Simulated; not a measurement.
# AlH₃O₂Si: one molecule under many settings

Aim: run AlH₃O₂Si under a spread of inputs, and see what each costs and gives.

Method: the settings change from run to run; program: unnamed code, Gaussian basis.

### 1 The molecule

The geometry comes from an earlier relaxation with PBE0-D4 in a triple-zeta def2 set; it is a stationary point, not always the lowest conformer.

SMILES `[OH][Al]1[O][SiH2]1`, 7 atoms, charge 0, spin multiplicity 1.

Atoms are counted from 1 here; the program's logs count them from 0.

Bond lengths: O1–Al2 1.681 Å, O1–H5 0.955 Å, Al2–O3 1.732 Å, Al2–Si4 2.270 Å, O3–Si4 1.684 Å, Si4–H6 1.489 Å, Si4–H7 1.489 Å. Angles: Al2–O1–H5 125.8°, O1–Al2–O3 129.6°, O1–Al2–Si4 177.0°, O3–Al2–Si4 47.5°, Al2–O3–Si4 83.3°, Al2–Si4–O3 49.3°, Al2–Si4–H6 126.4°, Al2–Si4–H7 126.3°, O3–Si4–H6 115.2°, O3–Si4–H7 115.2°, H6–Si4–H7 107.0°.

### 2 B2GP-PLYP/def2-mTZVPP

The input, in.yaml:

```yaml
crystal:
  periodic: [false, false, false]
  atoms:
    - {symbol: O, position_ang: [-2.094393, -1.011375, -0.929649]}
    - {symbol: Al, position_ang: [-0.698364, -0.272939, -0.354564]}
    - {symbol: O, position_ang: [0.485717, -0.868332, 0.760316]}
    - {symbol: Si, position_ang: [1.207847, 0.628094, 0.485451]}
    - {symbol: H, position_ang: [-2.713597, -0.629585, -1.548450]}
    - {symbol: H, position_ang: [1.315292, 1.510250, 1.680579]}
    - {symbol: H, position_ang: [2.558798, 0.575887, -0.139285]}
basis:
  gaussian: {orbitals: def2-mTZVPP}
hamiltonian: {xc: {name: B2GP-PLYP}}
output: {forces: true}
```

Run with:

```sh
> dft run in.yaml --threads 2 --pin off --events-out ev --progress --plain --max-ram 4352MiB
```

Log, shortened:

```text
Functional definition: B2GP-PLYP
  name "B2GP-PLYP"
  cite "Karton, Tarnopolsky, Lamère, Schatz & Martin, J. Phys. Chem. A 112, 12868 (2008) doi:10.1021/jp801805p"
  cite "Becke, Phys. Rev. A 38, 3098 (1988) doi:10.1103/PhysRevA.38.3098"
  cite "Lee, Yang & Parr, Phys. Rev. B 37, 785 (1988) doi:10.1103/PhysRevB.37.785"
[...]
1020 factors; integrals over basis functions are off by at most 8.6e-4 eV
[...]
mean field -18602.06107688 eV, -683.6131356455 hartree, gradient 6.3e-6 eV, S^2 0.000000; 0 other end points of the search recorded, 0 dependent functions left out
12 core orbitals not correlated: weight in the atoms' cores, before any rotation towards them, 1.000 or more for the frozen orbitals, at most 0.000 for the correlated occupied ones
reference -18602.06119635 eV, -683.6131400359 hartree; 11, 11 occupied and 89, 89 virtual orbitals, 1020 factors
second order -18.31716051 eV of doubles, -0.00000000 eV of singles
[...]
Total energy: -18608.65537413 eV, -683.8554715998 hartree
Atom 0 at    -2.094393    -1.011375    -0.929649 Å, force    -0.194088    -0.136775    -0.062269 eV/Å
Atom 1 at    -0.698364    -0.272939    -0.354564 Å, force    -0.037786     0.096983    -0.075631 eV/Å
Atom 2 at     0.485717    -0.868332     0.760316 Å, force    -0.011345    -0.342317     0.167920 eV/Å
Atom 3 at     1.207847     0.628094     0.485451 Å, force     0.523840     0.492892     0.104806 eV/Å
Atom 4 at    -2.713597    -0.629585    -1.548450 Å, force    -0.077341     0.010981    -0.058561 eV/Å
Atom 5 at     1.315292     1.510250     1.680579 Å, force    -0.000375    -0.136973    -0.186365 eV/Å
Atom 6 at     2.558798     0.575887    -0.139285 Å, force    -0.202905     0.015209     0.110100 eV/Å
Dipole moment:    -0.277807     0.355170    -0.372032 e Å
```

Wall time 3.1 s (2 threads of Intel Xeon 6975P-C, shared host).

Largest force 0.727 eV/Å, dipole 2.81 D.

### 3 HF/cc-pVTZ

Set apart from the defaults: atoms shaken by 0.08 Å, finite nuclei.

The input, in.yaml:

```yaml
crystal:
  periodic: [false, false, false]
  atoms:
    - {symbol: O, position_ang: [-2.107413, -1.050564, -0.922132]}
    - {symbol: Al, position_ang: [-0.599774, -0.170925, -0.425534]}
    - {symbol: O, position_ang: [0.401482, -0.775497, 0.836307]}
    - {symbol: Si, position_ang: [1.018439, 0.718199, 0.490916]}
    - {symbol: H, position_ang: [-2.764763, -0.666521, -1.541371]}
    - {symbol: H, position_ang: [1.276894, 1.558497, 1.719569]}
    - {symbol: H, position_ang: [2.521427, 0.518530, -0.100069]}
basis:
  gaussian: {orbitals: cc-pVTZ, nuclear_model: gaussian}
hamiltonian: {xc: {name: HF}}
output: {forces: true}
```

The command is unchanged.

Log, shortened:

```text
Functional definition: HF
  name "HF"
  cite "Fock, Z. Phys. 61, 126 (1930) doi:10.1007/BF01340294"
  parent pbe
[...]
1309 factors; their error is unknown
[...]
mean field -18570.45116436 eV, -682.4514927865 hartree, gradient 1.5e-5 eV, S^2 0.000000; 0 other end points of the search recorded, 0 dependent functions left out
[...]
reference -18570.45116436 eV, -682.4514927865 hartree; 23, 23 occupied and 147, 147 virtual orbitals, 1309 factors
Total energy: -18570.45116436 eV, -682.4514927865 hartree
Atom 0 at    -2.107413    -1.050564    -0.922132 Å, force     1.023402     2.538862    -0.855185 eV/Å
Atom 1 at    -0.599774    -0.170925    -0.425534 Å, force    -6.074168    -3.997299    -1.769364 eV/Å
Atom 2 at     0.401482    -0.775497     0.836307 Å, force    -0.530812     0.675422    -0.820206 eV/Å
Atom 3 at     1.018439     0.718199     0.490916 Å, force     6.297064     1.061829     2.230627 eV/Å
Atom 4 at    -2.764763    -0.666521    -1.541371 Å, force     1.570264    -0.850103     1.407596 eV/Å
Atom 5 at     1.276894     1.558497     1.719569 Å, force    -0.481675     0.020829    -0.637942 eV/Å
Atom 6 at     2.521427     0.518530    -0.100069 Å, force    -1.804075     0.550460     0.444474 eV/Å
Dipole moment:    -0.298560     0.540867    -0.540466 e Å
```

Run time: 1.3 s. Hardware: 2 threads of Intel Xeon 6975P-C, shared host.

Largest force 7.484 eV/Å, dipole 3.94 D.

### 4 BLYP/def2-SVPD

Options: D3(BJ) with three-body dispersion, relativity set to none.

The input, in.yaml:

```yaml
crystal:
  periodic: [false, false, false]
  atoms:
    - {symbol: O, position_ang: [-2.094393, -1.011375, -0.929649]}
    - {symbol: Al, position_ang: [-0.698364, -0.272939, -0.354564]}
    - {symbol: O, position_ang: [0.485717, -0.868332, 0.760316]}
    - {symbol: Si, position_ang: [1.207847, 0.628094, 0.485451]}
    - {symbol: H, position_ang: [-2.713597, -0.629585, -1.548450]}
    - {symbol: H, position_ang: [1.315292, 1.510250, 1.680579]}
    - {symbol: H, position_ang: [2.558798, 0.575887, -0.139285]}
basis:
  gaussian: {orbitals: def2-SVPD}
hamiltonian: {xc: {name: BLYP}, dispersion: d3bjatm, pseudopotentials: {relativity: none}}
output: {forces: true}
```

The command is unchanged.

Log, shortened:

```text
Functional definition: BLYP
  name "BLYP"
  cite "Becke, Phys. Rev. A 38, 3098 (1988) doi:10.1103/PhysRevA.38.3098"
  cite "Lee, Yang & Parr, Phys. Rev. B 37, 785 (1988) doi:10.1103/PhysRevB.37.785"
[...]
1019 factors; their error is unknown
[...]
mean field -18611.50885947 eV, -683.9603352517 hartree, gradient 4.0e-5 eV, S^2 0.000000; 0 other end points of the search recorded, 0 dependent functions left out
[...]
reference -18611.50921254 eV, -683.9603482268 hartree; 23, 23 occupied and 95, 95 virtual orbitals, 1019 factors
Total energy: -18611.77711945 eV, -683.9701936242 hartree
Atom 0 at    -2.094393    -1.011375    -0.929649 Å, force    -0.465790    -0.734032     0.058388 eV/Å
Atom 1 at    -0.698364    -0.272939    -0.354564 Å, force     0.051589     0.683324    -0.315502 eV/Å
Atom 2 at     0.485717    -0.868332     0.760316 Å, force     0.018888    -1.574827     0.821413 eV/Å
Atom 3 at     1.207847     0.628094     0.485451 Å, force     0.709576     1.294066    -0.179599 eV/Å
Atom 4 at    -2.713597    -0.629585    -1.548450 Å, force    -0.539726     0.223423    -0.483395 eV/Å
Atom 5 at     1.315292     1.510250     1.680579 Å, force     0.008290     0.132500     0.202170 eV/Å
Atom 6 at     2.558798     0.575887    -0.139285 Å, force     0.217173    -0.024454    -0.103475 eV/Å
Dipole moment:    -0.254008     0.332344    -0.344060 e Å
```

It took 1.4 s on 2 threads of Intel Xeon 6975P-C, shared host.

Largest force 1.776 eV/Å, dipole 2.60 D.

### 5 r2SCANh/aug-cc-pVTZ

Set apart from the defaults: high accuracy.

Edit in.yaml of step 4 so:

```diff
@@ -11,4 +11,5 @@
 basis:
-  gaussian: {orbitals: def2-SVPD}
-hamiltonian: {xc: {name: BLYP}, dispersion: d3bjatm, pseudopotentials: {relativity: none}}
+  gaussian: {orbitals: aug-cc-pVTZ}
+hamiltonian: {xc: {name: r2SCANh}}
+accuracy: high
 output: {forces: true}
```

Same command.

Log, shortened:

```text
Functional definition: r2SCANh
  name "r2SCANh"
  cite "Bursch, Neugebauer, Ehlert & Grimme, J. Chem. Phys. 156, 134105 (2022) doi:10.1063/5.0086040"
  cite "Furness, Kaplan, Ning, Perdew & Sun, J. Phys. Chem. Lett. 11, 8208 (2020) doi:10.1021/acs.jpclett.0c02405"
  cite "Furness, Kaplan, Ning, Perdew & Sun, J. Phys. Chem. Lett. 11, 9248 (2020) doi:10.1021/acs.jpclett.0c03077"
  parent r2scan
[...]
3989 factors; integrals over basis functions are off by at most 3.0e-9 eV
[...]
mean field -18618.28385268 eV, -684.2093116600 hartree, gradient 4.2e-8 eV, S^2 0.000000; 0 other end points of the search recorded, 0 dependent functions left out
[...]
reference -18618.28385500 eV, -684.2093117453 hartree; 23, 23 occupied and 238, 238 virtual orbitals, 3989 factors
Total energy: -18618.28385500 eV, -684.2093117453 hartree
Atom 0 at    -2.094393    -1.011375    -0.929649 Å, force    -0.173661    -0.035326    -0.100317 eV/Å
Atom 1 at    -0.698364    -0.272939    -0.354564 Å, force    -0.009576     0.112388    -0.064274 eV/Å
Atom 2 at     0.485717    -0.868332     0.760316 Å, force    -0.007500    -0.245013     0.120579 eV/Å
Atom 3 at     1.207847     0.628094     0.485451 Å, force     0.144450     0.238805    -0.023970 eV/Å
Atom 4 at    -2.713597    -0.629585    -1.548450 Å, force     0.045453    -0.047317     0.055219 eV/Å
Atom 5 at     1.315292     1.510250     1.680579 Å, force     0.007366    -0.016990    -0.003818 eV/Å
Atom 6 at     2.558798     0.575887    -0.139285 Å, force    -0.006533    -0.006546     0.016580 eV/Å
Dipole moment:    -0.278347     0.302204    -0.345213 e Å
```

Run time: 27 s. Hardware: 2 threads of Intel Xeon 6975P-C, shared host; peak memory 1.9 GiB.

Largest force 0.280 eV/Å, dipole 2.58 D.

### 6 PBE-QIDH/def2-SVP

Set apart from the defaults: atoms shaken by 0.15 Å, a point charge of 0.50 e beside it, high accuracy.

The input, in.yaml:

```yaml
crystal:
  periodic: [false, false, false]
  atoms:
    - {symbol: O, position_ang: [-2.174059, -0.999419, -0.962605]}
    - {symbol: Al, position_ang: [-0.951088, -0.456096, -0.409134]}
    - {symbol: O, position_ang: [0.861769, -0.772042, 0.853797]}
    - {symbol: Si, position_ang: [1.054142, 0.437516, 0.403717]}
    - {symbol: H, position_ang: [-2.847745, -0.416741, -1.642986]}
    - {symbol: H, position_ang: [1.091140, 1.292515, 1.791713]}
    - {symbol: H, position_ang: [2.870134, 0.680664, -0.368801]}
basis:
  gaussian: {orbitals: def2-SVP, point_charges: [{charge: 0.50, position_ang: [7.575, -0.404, -0.508]}]}
hamiltonian: {xc: {name: PBE-QIDH}}
accuracy: high
output: {forces: true}
```

The command is unchanged.

Log, shortened:

```text
Functional definition: PBE-QIDH
  name "PBE-QIDH"
  cite "Brémond, Sancho-García, Pérez-Jiménez & Adamo, J. Chem. Phys. 141, 031101 (2014) doi:10.1063/1.4890314"
  cite "Perdew, Burke & Ernzerhof, Phys. Rev. Lett. 77, 3865 (1996) doi:10.1103/PhysRevLett.77.3865"
[...]
1609 factors; integrals over basis functions are off by at most 8.5e-9 eV
[...]
mean field -18580.37958465 eV, -682.8163555021 hartree, gradient 2.7e-8 eV, S^2 0.000000; 0 other end points of the search recorded, 0 dependent functions left out
12 core orbitals not correlated: weight in the atoms' cores, before any rotation towards them, 0.999 or more for the frozen orbitals, at most 0.000 for the correlated occupied ones
reference -18580.37958585 eV, -682.8163555464 hartree; 11, 11 occupied and 56, 56 virtual orbitals, 1609 factors
second order -16.11798607 eV of doubles, -0.00000000 eV of singles
[...]
Total energy: -18585.75224787 eV, -683.0137972340 hartree
Atom 0 at    -2.174059    -0.999419    -0.962605 Å, force   -14.604547    -2.271543    -8.360348 eV/Å
Atom 1 at    -0.951088    -0.456096    -0.409134 Å, force    12.943132     5.710958     5.634010 eV/Å
Atom 2 at     0.861769    -0.772042     0.853797 Å, force    -6.228721   -27.717026     7.923970 eV/Å
Atom 3 at     1.054142     0.437516     0.403717 Å, force     7.764088    26.841920    -7.273039 eV/Å
Atom 4 at    -2.847745    -0.416741    -1.642986 Å, force     3.044609    -3.144444     3.297986 eV/Å
Atom 5 at     1.091140     1.292515     1.791713 Å, force    -0.032572     0.511761    -1.941617 eV/Å
Atom 6 at     2.870134     0.680664    -0.368801 Å, force    -2.834413     0.056993     0.706778 eV/Å
Dipole moment:    -1.428476    -0.082779    -0.650463 e Å
```

It took 6.5 s on 2 threads of Intel Xeon 6975P-C, shared host.

Largest force 29.493 eV/Å, dipole 7.55 D.

### 7 RPBE/aug-pcseg-2

Set apart from the defaults: a point charge of 2.00 e beside it, high accuracy.

The input, in.yaml:

```yaml
crystal:
  periodic: [false, false, false]
  atoms:
    - {symbol: O, position_ang: [-2.094393, -1.011375, -0.929649]}
    - {symbol: Al, position_ang: [-0.698364, -0.272939, -0.354564]}
    - {symbol: O, position_ang: [0.485717, -0.868332, 0.760316]}
    - {symbol: Si, position_ang: [1.207847, 0.628094, 0.485451]}
    - {symbol: H, position_ang: [-2.713597, -0.629585, -1.548450]}
    - {symbol: H, position_ang: [1.315292, 1.510250, 1.680579]}
    - {symbol: H, position_ang: [2.558798, 0.575887, -0.139285]}
basis:
  gaussian: {orbitals: aug-pcseg-2, point_charges: [{charge: 2.00, position_ang: [7.455, -0.583, -0.774]}]}
hamiltonian: {xc: {name: RPBE}}
accuracy: high
```

Launched as before.

Log:

```text
Functional definition: RPBE
  name "RPBE"
  cite "Hammer, Hansen & Nørskov, Phys. Rev. B 59, 7413 (1999) doi:10.1103/PhysRevB.59.7413"
  cite "Perdew, Burke & Ernzerhof, Phys. Rev. Lett. 77, 3865 (1996) doi:10.1103/PhysRevLett.77.3865"
  parameter kappa = 0.804
  parameter beta = 0.06672455060314922
  exchange = rpbe_x(kappa = kappa, mu = beta*pi^2/3)
  correlation = pbe_c(beta = beta)
4086 factors; integrals over basis functions are off by at most 3.3e-9 eV
mean field evaluation 1: about -18604.2509 eV, gradient 9.7e1 eV
mean field evaluation 2: about -18348.8710 eV, gradient 2.7e2 eV
mean field evaluation 4: about -18614.9735 eV, gradient 4.9e1 eV
mean field evaluation 8: about -18621.0443 eV, gradient 5.6e0 eV
mean field evaluation 16: about -18621.1484 eV, gradient 1.6e-1 eV
mean field evaluation 32: about -18621.1494 eV, gradient 5.8e-7 eV
mean field -18621.14941530 eV, -684.3146191438 hartree, gradient 2.6e-8 eV, S^2 0.000000; 1 other end points of the search recorded, 0 dependent functions left out
reference -18621.14942145 eV, -684.3146193700 hartree; 23, 23 occupied and 238, 238 virtual orbitals, 4086 factors
Total energy: -18621.14942145 eV, -684.3146193700 hartree
```

It took 25 s on 2 threads of Intel Xeon 6975P-C, shared host; peak memory 1.8 GiB.

### 8 SVWN5/STO-3G

Set apart from the defaults: atoms shaken by 0.03 Å.

The input, in.yaml:

```yaml
crystal:
  periodic: [false, false, false]
  atoms:
    - {symbol: O, position_ang: [-2.071597, -1.020718, -0.928457]}
    - {symbol: Al, position_ang: [-0.695585, -0.249147, -0.375457]}
    - {symbol: O, position_ang: [0.452900, -0.873481, 0.739794]}
    - {symbol: Si, position_ang: [1.164545, 0.649322, 0.537792]}
    - {symbol: H, position_ang: [-2.705339, -0.634889, -1.506118]}
    - {symbol: H, position_ang: [1.326053, 1.551416, 1.695710]}
    - {symbol: H, position_ang: [2.577651, 0.545230, -0.176804]}
basis:
  gaussian: {orbitals: STO-3G}
hamiltonian: {xc: {name: SVWN5}}
```

The command is unchanged.

Log:

```text
Functional definition: SVWN5
  name "SVWN5"
  cite "Dirac, Proc. Camb. Phil. Soc. 26, 376 (1930) doi:10.1017/S0305004100016108"
  cite "Slater, Phys. Rev. 81, 385 (1951) doi:10.1103/PhysRev.81.385"
  cite "Vosko, Wilk & Nusair, Can. J. Phys. 58, 1200 (1980) doi:10.1139/p80-159"
  exchange = slater_x
  correlation = vwn5_c
377 factors; integrals over basis functions are off by at most 4.3e-5 eV
mean field evaluation 1: about -18291.5159 eV, gradient 4.1e1 eV
mean field evaluation 2: about -18189.3248 eV, gradient 1.8e2 eV
mean field evaluation 4: about -18296.8443 eV, gradient 1.2e1 eV
mean field evaluation 8: about -18297.4000 eV, gradient 1.1e-1 eV
mean field evaluation 16: about -18297.3570 eV, gradient 3.5e-5 eV
mean field -18297.35700562 eV, -672.4154675624 hartree, gradient 3.5e-5 eV, S^2 0.000000; 0 other end points of the search recorded, 0 dependent functions left out
reference -18297.35702539 eV, -672.4154682890 hartree; 23, 23 occupied and 8, 8 virtual orbitals, 377 factors
Total energy: -18297.35702539 eV, -672.4154682890 hartree
```

It took 0.2 s on 2 threads of Intel Xeon 6975P-C, shared host.

### 9 PBE/aug-cc-pVDZ

Options: D4 dispersion.

The input, in.yaml:

```yaml
crystal:
  periodic: [false, false, false]
  atoms:
    - {symbol: O, position_ang: [-2.094393, -1.011375, -0.929649]}
    - {symbol: Al, position_ang: [-0.698364, -0.272939, -0.354564]}
    - {symbol: O, position_ang: [0.485717, -0.868332, 0.760316]}
    - {symbol: Si, position_ang: [1.207847, 0.628094, 0.485451]}
    - {symbol: H, position_ang: [-2.713597, -0.629585, -1.548450]}
    - {symbol: H, position_ang: [1.315292, 1.510250, 1.680579]}
    - {symbol: H, position_ang: [2.558798, 0.575887, -0.139285]}
basis:
  gaussian: {orbitals: aug-cc-pVDZ}
hamiltonian: {xc: {name: PBE}, dispersion: d4}
output: {forces: true}
```

Same command.

Log, shortened:

```text
Functional definition: PBE
  name "PBE"
  cite "Perdew, Burke & Ernzerhof, Phys. Rev. Lett. 77, 3865 (1996) doi:10.1103/PhysRevLett.77.3865"
  parent pbe
[...]
1179 factors; their error is unknown
[...]
mean field -18607.70592135 eV, -683.8205798537 hartree, gradient 6.8e-5 eV, S^2 0.000000; 0 other end points of the search recorded, 0 dependent functions left out
[...]
reference -18607.70599759 eV, -683.8205826553 hartree; 23, 23 occupied and 104, 104 virtual orbitals, 1179 factors
Total energy: -18607.83582725 eV, -683.8253538073 hartree
Atom 0 at    -2.094393    -1.011375    -0.929649 Å, force    -0.670838    -0.894930     0.000824 eV/Å
Atom 1 at    -0.698364    -0.272939    -0.354564 Å, force     0.101042     0.951751    -0.419468 eV/Å
Atom 2 at     0.485717    -0.868332     0.760316 Å, force    -0.010536    -1.971030     1.004736 eV/Å
Atom 3 at     1.207847     0.628094     0.485451 Å, force     0.625676     1.461403    -0.322853 eV/Å
Atom 4 at    -2.713597    -0.629585    -1.548450 Å, force    -0.408715     0.259146    -0.412211 eV/Å
Atom 5 at     1.315292     1.510250     1.680579 Å, force     0.006514     0.228454     0.330825 eV/Å
Atom 6 at     2.558798     0.575887    -0.139285 Å, force     0.356857    -0.034794    -0.181853 eV/Å
Dipole moment:    -0.258652     0.290164    -0.325584 e Å
```

Run time: 1.3 s. Hardware: 2 threads of Intel Xeon 6975P-C, shared host.

Largest force 2.212 eV/Å, dipole 2.44 D.

### 10 HSE06/aug-cc-pVTZ

Edit in.yaml of step 9 so:

```diff
@@ -11,4 +11,4 @@
 basis:
-  gaussian: {orbitals: aug-cc-pVDZ}
-hamiltonian: {xc: {name: PBE}, dispersion: d4}
+  gaussian: {orbitals: aug-cc-pVTZ}
+hamiltonian: {xc: {name: HSE06}}
 output: {forces: true}
```

Same command.

Log, shortened:

```text
Functional definition: HSE06
  name "HSE06"
  cite "Heyd, Scuseria & Ernzerhof, J. Chem. Phys. 118, 8207 (2003) doi:10.1063/1.1564060"
  cite "Krukau, Vydrov, Izmaylov & Scuseria, J. Chem. Phys. 125, 224106 (2006) doi:10.1063/1.2404663"
  cite "Heyd & Scuseria, J. Chem. Phys. 120, 7274 (2004) doi:10.1063/1.1668634"
  cite "Ernzerhof & Perdew, J. Chem. Phys. 109, 3313 (1998) doi:10.1063/1.476928"
  cite "Perdew, Burke & Ernzerhof, Phys. Rev. Lett. 77, 3865 (1996) doi:10.1103/PhysRevLett.77.3865"
  parent pbe
[...]
  # The whole range is PBE's own exchange, as in plane waves. The composition of these papers is wPBEh.
[...]
1339 factors; their error is unknown
112 factors; integrals over basis functions are off by at most 2.9e-6 eV
[...]
mean field -18610.60236666 eV, -683.9270222556 hartree, gradient 4.9e-5 eV, S^2 0.000000; 0 other end points of the search recorded, 0 dependent functions left out
[...]
reference -18610.60242854 eV, -683.9270245295 hartree; 23, 23 occupied and 238, 238 virtual orbitals, 1339 factors
Total energy: -18610.60242854 eV, -683.9270245295 hartree
Atom 0 at    -2.094393    -1.011375    -0.929649 Å, force    -0.217849    -0.083882    -0.105619 eV/Å
Atom 1 at    -0.698364    -0.272939    -0.354564 Å, force    -0.005719     0.151674    -0.081806 eV/Å
Atom 2 at     0.485717    -0.868332     0.760316 Å, force     0.017828    -0.311634     0.172102 eV/Å
Atom 3 at     1.207847     0.628094     0.485451 Å, force     0.138033     0.239043    -0.028477 eV/Å
Atom 4 at    -2.713597    -0.629585    -1.548450 Å, force     0.024814    -0.022751     0.028526 eV/Å
Atom 5 at     1.315292     1.510250     1.680579 Å, force     0.000335     0.029639     0.038507 eV/Å
Atom 6 at     2.558798     0.575887    -0.139285 Å, force     0.042558    -0.002089    -0.023233 eV/Å
Dipole moment:    -0.266600     0.320302    -0.346475 e Å
```

Wall time 4.9 s (2 threads of Intel Xeon 6975P-C, shared host); peak memory 0.82 GiB.

Largest force 0.356 eV/Å, dipole 2.60 D.

### 11 The runs in one table

| level | charge | multiplicity | geometry | functions | energy (eV) | time |
| --- | --- | --- | --- | --- | --- | --- |
| B2GP-PLYP/def2-mTZVPP | 0 | 1 | relaxed | 112 | -18608.655 | 3.1 s |
| HF/cc-pVTZ | 0 | 1 | shaken | 170 | -18570.451 | 1.3 s |
| BLYP/def2-SVPD | 0 | 1 | relaxed | 118 | -18611.777 | 1.4 s |
| r2SCANh/aug-cc-pVTZ | 0 | 1 | relaxed | 261 | -18618.284 | 27 s |
| PBE-QIDH/def2-SVP | 0 | 1 | shaken, point charge | 79 | -18585.752 | 6.5 s |
| RPBE/aug-pcseg-2 | 0 | 1 | relaxed, point charge | 261 | -18621.149 | 25 s |
| SVWN5/STO-3G | 0 | 1 | shaken | 31 | -18297.357 | 0.2 s |
| PBE/aug-cc-pVDZ | 0 | 1 | relaxed | 127 | -18607.836 | 1.3 s |
| HSE06/aug-cc-pVTZ | 0 | 1 | relaxed | 261 | -18610.602 | 4.9 s |

### 12 What came out

| quantity | value |
| --- | --- |
| runs | 9 |
| quickest | SVWN5/STO-3G, 0.2 s |
| slowest | r2SCANh/aug-cc-pVTZ, 27 s |
| spread of total energies, same state and geometry | 10.4 eV |
| dipole, same state and geometry | 2.44 to 2.81 D |

What this shows: Run time spans a factor of 133, from SVWN5/STO-3G to r2SCANh/aug-cc-pVTZ. The jobs differ in tasks and options as well as level. The totals spread over 10 eV; they can't be compared across methods or bases. At the PBE0-D4/def2-TZVP geometry and in the same state, runs without warnings or point charges leave forces up to 2.21 eV/Å (PBE/aug-cc-pVDZ), against 7.5 eV/Å where the atoms were moved. At that geometry and state the dipole changes by 15 % between the lowest and highest value.
